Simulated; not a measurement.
# Li3HfC2: what a guessed cell relaxes into, part 2 of 3

Aim: relax a trial structure of Li3HfC2 and see where it ends.

DFT PBE, scalar-relativistic, plane waves, PAW. The steps go on from the part before.

## 4. Coarse relaxation, continued

The end of the coarse run is made exact in the group found at a tolerance of 0.06 Å and reduced to its primitive cell.

File input.yaml:

```yaml
crystal:
  lattice:
    - [4.4316263246, 0.0, 0.0]
    - [-2.2158131623, 3.8379009772, 0.0]
    - [0.0, 0.0, 3.6001775339]
  atoms:
    - { symbol: Li, position: [0.5, 0.0, 0.5] }
    - { symbol: Li, position: [0.5, 0.5, 0.5] }
    - { symbol: Li, position: [0.0, 0.5, 0.5] }
    - { symbol: Hf, position: [0.0, 0.0, 0.0] }
    - { symbol: C, position: [0.6666666667, 0.3333333333, 0.0] }
    - { symbol: C, position: [0.3333333333, 0.6666666667, 0.0] }
basis:
  ecutwfc: 420
kpoints:
  mp_grid: { grid: [6, 6, 6] }
hamiltonian:
  xc: pbe
scf:
  occupations: { method: gaussian, width: 0.1 }
  lower_state_search: "off"
output:
  forces: true
  stress: true
  eigenvalues: true
relax:
  adjacent_minimum: "off"
  f_tol: 0.04
  max_steps: 70
  cell: { stress_tol: 0.4 }
```

Started as:

```bash
> dft run input.yaml --threads 1 --pin off --max-ram 2048MiB --backend cpu --events-out ev --progress --plain --runs-dir out
```

What it wrote, shortened:

```text
Warning: RAYON_NUM_THREADS=1 ignored (pool sized by the plan → 1); use --threads N
[...]
Pseudopotentials: kind: paw
Pseudopotential: Li, paw, valence charge 3, recommended cutoff 420 eV (normal), Li.paw
Pseudopotential: Hf, paw, valence charge 26, recommended cutoff 420 eV (normal), Hf.paw
Pseudopotential: C, paw, valence charge 4, recommended cutoff 420 eV (normal), C.paw
Functional definition: PBE
[...]
Crystal: 6 atoms, lattice volume = 61.232 Å³
[...]
  cell:  # Å, volume = 61.2444 Å³
    - [4.426088278594846, 0.0, 0.0]
    - [-2.213044139297423, 3.8331048886556722, 0.0]
    - [0.0, 0.0, 3.6099053407672024]
  atoms:
    - { symbol: Li, position: [0.5, 3.624245160430002e-35, 0.5] }
    - { symbol: Li, position: [0.5, 0.5, 0.5] }
    - { symbol: Li, position: [0.0, 0.5, 0.5] }
    - { symbol: Hf, position: [7.802792225670048e-35, 3.624245160430002e-35, 0.0] }
    - { symbol: C, position: [0.6666666666666667, 0.3333333333333333, 0.0] }
    - { symbol: C, position: [0.3333333333333333, 0.6666666666666667, 0.0] }
```

Wall time 8.2 s (1 thread of Arm Neoverse V2, shared host); peak memory 0.36 GiB.

The steps of the relaxation:

```csv
step,energy from step 1 (eV/cell),largest force component (eV/Å),pressure (GPa),volume (Å³)
1,0.0000,0.0000,0.06,61.23
2,-0.0006,0.0000,0.08,61.24
3,-0.0007,0.0000,0.08,61.24
```

Step 1 is the start. Step 3 repeats the geometry before it on a plane-wave basis chosen anew for that cell, so its energy need not be comparable with the rows above.

|  | before | after | change |
| --- | --- | --- | --- |
| a (Å) | 4.432 | 4.426 | -0.1 % |
| b (Å) | 4.432 | 4.426 | -0.1 % |
| c (Å) | 3.600 | 3.610 | +0.3 % |
| volume (Å³/atom) | 10.21 | 10.21 | 0.0 % |
| shortest distance (Å) | 2.208 | 2.211 | +0.1 % |
| space group (0.01 Å) | P6/mmm | P6/mmm | same |

Forces and stress were held to the start's 24 operations: a distortion of lower symmetry was not tested.

(Part 2 of 3 ends here.)
